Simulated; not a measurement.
# Cu: energies, forces and stress near the listed structure, part 2 of 2

A set of self-consistent runs on Cu under further strains and shifts, distortions that keep the symmetry, other functionals, to map its energy surface near the listed cell.

DFT PBE, scalar-relativistic, plane waves, PAW. Earlier steps stand in the parts before.

## (6) A change within the space group

What differs from the listed cell: strain xx, yy, zz, yz, xz, xy = -3.0, -3.0, +3.0, +0.0, +0.0, +0.0 %.

input.yaml reads:

```yaml
crystal:
  lattice:
    - [-1.399596088, 1.399596088, 1.4174464584]
    - [1.399596088, -1.399596088, 1.4174464584]
    - [1.399596088, 1.399596088, -1.4174464584]
  atoms:
    - { symbol: Cu, position: [0.0, 0.0, 0.0] }
basis:
  ecutwfc: 420
kpoints:
  mp_grid: { grid: [20, 20, 20] }
hamiltonian:
  xc: pbe
scf:
  occupations: { method: gaussian, width: 0.1 }
output:
  forces: true
  stress: true
  eigenvalues: true
  populations: true
```

On the command line:

```
dft run input.yaml --threads 1 --pin off --max-ram 1331MiB --backend cpu --events-out ev --progress --plain --runs-dir out
```

The program printed, cut to the lines that bear on the results:

```text
Warning: RAYON_NUM_THREADS=1 ignored (pool sized by the plan → 1); use --threads N
[...]
Pseudopotentials: kind: paw
Pseudopotential: Cu, paw, valence charge 19, recommended cutoff 420 eV (normal), Cu.paw
Functional definition: PBE
[...]
Crystal: 1 atoms, lattice volume = 11.106 Å³
Basis set: ecut = 420 eV, 217 PW (Γ), exchange–correlation on 36×36×36 points (8 copies of the dense FFT grid, shifted against one another)
Bands: 14, of which v1, the nominal top of the filled ones, is band 10 counted from 1 (9 counted from 0)
Symmetry: 16 space group operations
Space group: I4/mmm (ITA 139), of the structure as read, at distance tolerance 2.2e-5 Å
k-points: 641 of 8000
[...]
SCF iter   1: F=—  HF=-6625.101863 eV  |F-HF|=—  |Δ(HF+E_count)|=         —  Δρ=1.20e-3  dr2=4.31e-5  ethr=1.77e-3  ⟨swp⟩=5.4  Hψ=45173  notcnv=0
[...]
SCF iter   6: F=-6625.102035 eV  HF=-6625.102035 eV  |F-HF|=9.09e-13  |Δ(HF+E_count)|=  3.27e-11  Δρ=1.52e-7  dr2=7.89e-13  ethr=1.37e-12  ⟨swp⟩=2.3  Hψ=29279  notcnv=0
[...]
SCF converged after 6 iterations
Free energy (F): -6625.102035 eV
[...]
E sigma→0 (E₀):  -6625.100708 eV
Entropy (-TS):   -0.002655 eV (-2.655 meV/atom)
Fermi energy:    18.157468 eV
[...]
--- Forces (eV/Å), atoms counted from 1 ---
  atom   1  Cu     0.00000000    -0.00000000     0.00000000
[...]
--- Stress (GPa, compression-positive) ---
       12.893255       0.000000       0.000000
        0.000000      12.893255      -0.000000
        0.000000       0.000000      13.320592
  P = ⅓ Tr σ = 13.0357 GPa (130.357 kbar)
--- Band table (eV; the first three rows and the last of 641) ---
  k-point 0: bands = ["-94.6083", "-51.9013", "-51.9013", "-51.8991", "8.2476", "14.8298", "14.8298", "14.8820", "15.9385", "15.9951", "43.6231", "43.9016", "43.9016", "47.4769"]
[...]
--- Löwdin populations: 1 site ---
  site symbol       q [e]
     0     Cu     18.8254
  spilling = 0.009188 (of n_electrons = 19.000000)
```

Wall time 4.3 s (1 thread of an x86-64 CPU, shared host); peak memory 0.48 GiB.

Per atom:

| atom | Löwdin electrons |
| --- | --- |
| Cu1 | 18.83 |

The Löwdin counts miss 0.17 of the 19 electrons, which the atomic orbitals do not span, so they are no charges.

## (7) Another functional, on a distorted cell: r2SCAN

What differs from the listed cell: strain xx, yy, zz, yz, xz, xy = -3.7, -3.7, -3.7, +0.0, +0.0, +0.0 %.

input.yaml reads:

```yaml
crystal:
  lattice:
    - [-1.3889338454, 1.3889338454, 1.3247123295]
    - [1.3889338454, -1.3889338454, 1.3247123295]
    - [1.3889338454, 1.3889338454, -1.3247123295]
  atoms:
    - { symbol: Cu, position: [0.0, 0.0, 0.0] }
basis:
  ecutwfc: 500
kpoints:
  mp_grid: { grid: [20, 20, 20] }
hamiltonian:
  xc: r2scan
scf:
  occupations: { method: gaussian, width: 0.1 }
output:
  forces: true
  stress: true
  eigenvalues: true
```

On the command line:

```
dft run input.yaml --threads 1 --pin off --max-ram 1331MiB --backend cpu --events-out ev --progress --plain --runs-dir out
```

The program printed, cut to the lines that bear on the results:

```text
Warning: RAYON_NUM_THREADS=1 ignored (pool sized by the plan → 1); use --threads N
[...]
Pseudopotentials: kind: paw
Pseudopotential: Cu, paw, valence charge 19, recommended cutoff 500 eV (meta_gga), Cu.paw
Functional definition: r2SCAN
[...]
Crystal: 1 atoms, lattice volume = 10.222 Å³
Basis set: ecut = 500 eV, 249 PW (Γ), exchange–correlation on 72×72×72 points (64 copies of the dense FFT grid, shifted against one another)
Bands: 14, of which v1, the nominal top of the filled ones, is band 10 counted from 1 (9 counted from 0)
Symmetry: 16 space group operations
Space group: I4/mmm (ITA 139), of the structure as read, at distance tolerance 2.2e-5 Å
k-points: 641 of 8000
[...]
SCF iter   1: F=—  HF=-6631.127880 eV  |F-HF|=—  |Δ(HF+E_count)|=         —  Δρ=3.81e-2  dr2=7.91e-2  dr2_τ=5.46e-4  ethr=1.77e-3  ⟨swp⟩=5.1  Hψ=45434  notcnv=0
[...]
SCF iter   6: F=-6631.113749 eV  HF=-6631.113750 eV  |F-HF|=6.73e-8  |Δ(HF+E_count)|=   1.70e-6  Δρ=3.50e-5  dr2=7.44e-8  dr2_τ=1.40e-9  ethr=5.26e-10  ⟨swp⟩=6.8  Hψ=42449  notcnv=0
[...]
SCF converged after 6 iterations
Free energy (F): -6631.113749 eV
[...]
E sigma→0 (E₀):  -6631.112749 eV
Entropy (-TS):   -0.002001 eV (-2.001 meV/atom)
Fermi energy:    19.931340 eV
[...]
--- Forces (eV/Å), atoms counted from 1 ---
  atom   1  Cu     0.00000000     0.00000000     0.00000000
[...]
--- Stress (GPa, compression-positive) ---
       24.814108      -0.000000      -0.000000
       -0.000000      24.814108      -0.000000
        0.000000       0.000000      25.306071
  P = ⅓ Tr σ = 24.9781 GPa (249.781 kbar)
--- Band table (eV; the first three rows and the last of 641) ---
  k-point 0: bands = ["-96.9515", "-52.6662", "-52.6623", "-52.6623", "8.9641", "16.0388", "16.2728", "16.2728", "17.3081", "17.5547", "46.9004", "46.9004", "48.2883", "51.7521"]
[...]
```

Wall time 6.6 s (1 thread of an x86-64 CPU, shared host); peak memory 0.52 GiB.

## (8) A change within a subgroup

What differs from the listed cell: strain xx, yy, zz, yz, xz, xy = -0.6, -0.6, +8.4, +0.1, -0.1, -2.3 %.

input.yaml reads:

```yaml
crystal:
  lattice:
    - [-1.4672841149, 1.4672841149, 1.4926538886]
    - [1.4657704253, -1.4657704253, 1.4894797433]
    - [1.4012330367, 1.3997193471, -1.491066816]
  atoms:
    - { symbol: Cu, position: [0.0, 0.0, 0.0] }
basis:
  ecutwfc: 420
kpoints:
  mp_grid: { grid: [18, 18, 18] }
hamiltonian:
  xc: pbe
scf:
  occupations: { method: gaussian, width: 0.1 }
output:
  forces: true
  stress: true
  eigenvalues: true
  populations: true
```

On the command line:

```
dft run input.yaml --threads 1 --pin off --max-ram 1331MiB --backend cpu --events-out ev --progress --plain --runs-dir out
```

The program printed, cut to the lines that bear on the results:

```text
Warning: RAYON_NUM_THREADS=1 ignored (pool sized by the plan → 1); use --threads N
[...]
Pseudopotentials: kind: paw
Pseudopotential: Cu, paw, valence charge 19, recommended cutoff 420 eV (normal), Cu.paw
Functional definition: PBE
[...]
Crystal: 1 atoms, lattice volume = 12.250 Å³
Basis set: ecut = 420 eV, 229 PW (Γ), exchange–correlation on 36×36×36 points (8 copies of the dense FFT grid, shifted against one another)
Bands: 14, of which v1, the nominal top of the filled ones, is band 10 counted from 1 (9 counted from 0)
Symmetry: 4 space group operations
Space group: C2/m (ITA 12), of the structure as read, at distance tolerance 2.3e-5 Å
k-points: 1550 of 5832
[...]
SCF iter   1: F=—  HF=-6625.128979 eV  |F-HF|=—  |Δ(HF+E_count)|=         —  Δρ=1.21e-3  dr2=5.72e-5  ethr=1.77e-3  ⟨swp⟩=5.4  Hψ=108689  notcnv=0
[...]
SCF iter   6: F=-6625.129090 eV  HF=-6625.129090 eV  |F-HF|=3.64e-12  |Δ(HF+E_count)|=   3.27e-9  Δρ=3.64e-7  dr2=5.00e-12  ethr=6.21e-12  ⟨swp⟩=2.4  Hψ=66757  notcnv=0
[...]
SCF converged after 6 iterations
Free energy (F): -6625.129090 eV
[...]
E sigma→0 (E₀):  -6625.128184 eV
Entropy (-TS):   -0.001811 eV (-1.811 meV/atom)
Fermi energy:    16.010502 eV
[...]
--- Forces (eV/Å), atoms counted from 1 ---
  atom   1  Cu     0.00000000     0.00000000     0.00000000
[...]
--- Stress (GPa, compression-positive) ---
       -2.879215       3.047507       0.075477
        3.047507      -2.879215      -0.075477
        0.075477      -0.075477      -1.360793
  P = ⅓ Tr σ = -2.3731 GPa (-23.731 kbar)
--- Band table (eV; the first three rows and the last of 1550) ---
  k-point 0: bands = ["-96.4925", "-53.8223", "-53.8077", "-53.8020", "6.8684", "12.8358", "13.1080", "13.1351", "13.9236", "14.0793", "40.2064", "40.3541", "41.0558", "42.7278"]
[...]
--- Löwdin populations: 1 site ---
  site symbol       q [e]
     0     Cu     18.8362
  spilling = 0.008621 (of n_electrons = 19.000000)
```

It took 10 s on 1 thread of an x86-64 CPU, shared host; peak memory 0.61 GiB.

By site:

| atom | Löwdin electrons |
| --- | --- |
| Cu1 | 18.84 |

The Löwdin counts miss 0.16 of the 19 electrons, which the atomic orbitals do not span, so they are no charges.

## (9) A change within the space group

What differs from the listed cell: strain xx, yy, zz, yz, xz, xy = -3.4, -3.4, -0.4, +0.0, +0.0, +0.0 %.

input.yaml reads:

```yaml
crystal:
  lattice:
    - [-1.3943010365, 1.3943010365, 1.371113796]
    - [1.3943010365, -1.3943010365, 1.371113796]
    - [1.3943010365, 1.3943010365, -1.371113796]
  atoms:
    - { symbol: Cu, position: [0.0, 0.0, 0.0] }
basis:
  ecutwfc: 420
kpoints:
  mp_grid: { grid: [20, 20, 20] }
hamiltonian:
  xc: pbe
scf:
  occupations: { method: gaussian, width: 0.1 }
output:
  forces: true
  stress: true
  eigenvalues: true
```

On the command line:

```
dft run input.yaml --threads 1 --pin off --max-ram 1331MiB --backend cpu --events-out ev --progress --plain --runs-dir out
```

The program printed, cut to the lines that bear on the results:

```text
Warning: RAYON_NUM_THREADS=1 ignored (pool sized by the plan → 1); use --threads N
[...]
Pseudopotentials: kind: paw
Pseudopotential: Cu, paw, valence charge 19, recommended cutoff 420 eV (normal), Cu.paw
Functional definition: PBE
[...]
Crystal: 1 atoms, lattice volume = 10.662 Å³
Basis set: ecut = 420 eV, 201 PW (Γ), exchange–correlation on 36×36×36 points (8 copies of the dense FFT grid, shifted against one another)
Bands: 14, of which v1, the nominal top of the filled ones, is band 10 counted from 1 (9 counted from 0)
Symmetry: 16 space group operations
Space group: I4/mmm (ITA 139), of the structure as read, at distance tolerance 2.2e-5 Å
k-points: 641 of 8000
[...]
SCF iter   1: F=—  HF=-6625.053799 eV  |F-HF|=—  |Δ(HF+E_count)|=         —  Δρ=1.27e-3  dr2=4.18e-5  ethr=1.77e-3  ⟨swp⟩=5.3  Hψ=45382  notcnv=0
[...]
SCF iter   6: F=-6625.053977 eV  HF=-6625.053977 eV  |F-HF|=9.09e-11  |Δ(HF+E_count)|=   8.75e-9  Δρ=2.48e-6  dr2=2.25e-10  ethr=1.19e-10  ⟨swp⟩=3.4  Hψ=34775  notcnv=0
[...]
SCF converged after 6 iterations
Free energy (F): -6625.053977 eV
[...]
E sigma→0 (E₀):  -6625.052840 eV
Entropy (-TS):   -0.002276 eV (-2.276 meV/atom)
Fermi energy:    19.127288 eV
[...]
--- Forces (eV/Å), atoms counted from 1 ---
  atom   1  Cu     0.00000000    -0.00000000     0.00000000
[...]
--- Stress (GPa, compression-positive) ---
       22.207272      -0.000000       0.000000
       -0.000000      22.207272       0.000000
        0.000000       0.000000      21.718430
  P = ⅓ Tr σ = 22.0443 GPa (220.443 kbar)
--- Band table (eV; the first three rows and the last of 641) ---
  k-point 0: bands = ["-93.7635", "-51.0444", "-51.0415", "-51.0415", "8.8718", "15.6099", "15.6852", "15.6852", "16.8062", "16.8884", "45.0222", "45.0222", "45.4396", "49.3173"]
[...]
```

Run time: 3.5 s. Hardware: 1 thread of an x86-64 CPU, shared host; peak memory 0.48 GiB.

## (10) Results

The summary covers parts 1 to 2.

| step | case | energy (meV/atom) | pressure (GPa) | largest force (eV/Å) | gap on the mesh (eV) |
| --- | --- | --- | --- | --- | --- |
| 2 | a change within the space group | +0.0 | -4.1 | 0.00 | 0.00 |
| 3 | functional and cell changed: PBEsol | n/a | 21.1 | 0.00 | 0.00 |
| 4 | a distortion that keeps the symmetry | +34.0 | -10.0 | 0.00 | 0.00 |
| 5 | a change within the space group | +57.7 | 18.7 | 0.00 | 0.00 |
| 6 | a change within the space group | +29.4 | 13.0 | 0.00 | 0.00 |
| 7 | another functional, on a distorted cell: r2SCAN | n/a | 25.0 | 0.00 | 0.00 |
| 8 | a change within a subgroup | +1.9* | -2.4 | 0.00 | 0.00 |
| 9 | a change within the space group | +77.3 | 22.0 | 0.00 | 0.00 |

Energies are counted from step 2, with the smearing taken to zero; a star marks another k mesh, which can shift energies by itself, so starred rows don't rank against the others. Other atoms or functionals have another zero of energy (n/a). A gap of 0.00 means none on the mesh at this level.

**Reading.** The distorted cells of the listed formula and level show no gap on the mesh.
